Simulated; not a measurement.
**AlNi (Cmmm): fixed-spin-moment curve in Python**

Aim: a fixed-spin-moment curve, for AlNi (Cmmm), run from a script.

Program: an electronic-structure code, driven from Python. Level of theory: DFT PBEsol+D3(BJ), plane waves, PAW. These are calculated values, not measurements.

## (1) Starting point

Symmetry: Cmmm, No. 65, orthorhombic system. Conventional cell: a = 3.877 Å, b = 3.906 Å, c = 3.099 Å, α = 90.00°, β = 90.00°, γ = 90.00°. Al (site symmetry mmm) is surrounded by 8 Ni at 2.48 to 2.49 Å and 4 Al at 2.75 Å. Around Ni (site symmetry mmm) lie 8 Al at 2.48 to 2.49 Å and 4 Ni at 2.75 Å.

The script holds or builds the structure itself.

## (2) Script

Contents of run_fsm.py:

```python
"""Fixed-spin-moment curve of AlNi."""

import warnings

import dft as az
from tabulate import tabulate

warnings.simplefilter("ignore", az.DeckWarning)

lattice = az.Lattice.of(
    [1.938694, -1.95319, 0.0],
    [1.938694, 1.95319, 0.0],
    [0.0, 0.0, 3.09943],
)
sites = [
    ("Al", [0.0, 0.0, 0.0]),
    ("Ni", [0.5, 0.5, 0.5]),
]
xtal = az.Crystal(lattice=lattice)
for symbol, position in sites:
    xtal = xtal.atom(symbol, position)

model = (
    xtal.calculation()
    .functional("PBEsol", dispersion="d3bj")
    .scf(extra_bands=4)
    .basis(420)
    .kpoints(spacing=0.38)
    .occupations("methfessel_paxton", width=0.02)  # fractional filling near the Fermi level
)
# a hard lock holds the total moment, with one Fermi level a spin
rows = []
for total in [0.0, 0.4, 0.7, 1.1, 1.4, 1.8]:
    r = model.spin("collinear", total=total, lock="hard").run(threads=1).report
    up, down = r["spin_fermi_energies_ev"]
    rows.append((total, r["free_energy_ev"], up - down, r["absolute_magnetization_mub"]))
reference = rows[0][1]
rows = [(m, 1000 * (e - reference), split, size) for m, e, split, size in rows]
print(tabulate(rows, headers=["total muB", "F - F(0) meV", "EF up - down eV", "absolute muB"], floatfmt=".4f", tablefmt="plain"))
best = min(rows, key=lambda row: row[1])
print(f"lowest at {best[0]} muB per cell, {best[1]:.1f} meV against the first point")
```

## (3) Running it

Started as:

```sh
> python run_fsm.py
```

What it wrote:

```text
RunWarning: this spin-polarised run has no starting moment large enough to seed its density, and nothing else in its deck makes the two spin channels differ, so an SCF from that start keeps the magnetisation at zero until it first converges, unless a state found ahead of a linear-response series gives it moments (lr_reference_state). Behind a single point's SCF or a chain's scf step, and behind [...]
  total muB    F - F(0) meV    EF up - down eV    absolute muB
     0.0000          0.0000             0.0000          0.0000
     0.4000         73.3552             0.9483          0.4007
     0.7000        244.0437             1.4010          0.7000
     1.1000        654.2002             2.7759          1.1000
     1.4000       1110.9022             3.2523          1.4000
     1.8000       1838.6167             3.9076          1.8000
lowest at 0.0 muB per cell, 0.0 meV against the first point
```

(Warnings from the package without file and line, shortened.)

Wall time 23 s (1 thread of Arm Neoverse V2, shared host); peak memory 0.37 GiB.

Lines on the test bed's own set-up are left out of the output.

## (4) Run by run

From the records of these 6 runs:

| run | total moment held (μB) | energy from run 1 (meV/atom) | moment (μB/cell) | SCF cycles | CPU time (s) |
| --- | --- | --- | --- | --- | --- |
| 1 | 0.0 | 0.00 | 0.00 | 9 | 1.9 |
| 2 | 0.4 | 36.68 | 0.40 | 12 | 3.9 |
| 3 | 0.7 | 122.02 | 0.70 | 13 | 4 |
| 4 | 1.1 | 327.10 | 1.10 | 14 | 4.2 |
| 5 | 1.4 | 555.45 | 1.40 | 13 | 4 |
| 6 | 1.8 | 919.31 | 1.80 | 12 | 3.6 |

Energies are free energies F = E - TS of the smeared occupations. 

## (5) Outcome

| quantity | value |
| --- | --- |
| runs compared | 6 |
| range of energy | 919.31 meV/atom |
| lowest point, total moment held (μB) | 0.0 |

The lowest point lies at 0 μB a cell, the first of the scan; at 1.8 μB the energy is 1839 meV above the lowest. Caveats:
- For a metal this k-point mesh is coarse: on a finer one energies can move by several to tens of meV an atom and pressures by half a GPa or more, differences at one mesh by less.
- Within a few hundredths of an angstrom the cell has the higher group P4/mmm; the lower one is a small distortion.
- This cell is a computed structure, which may not be the phase found in nature.
- Only points where the Fermi levels of the two spins meet (minima, maxima and zero moment) are free solutions; a shallow minimum can lie between the points.
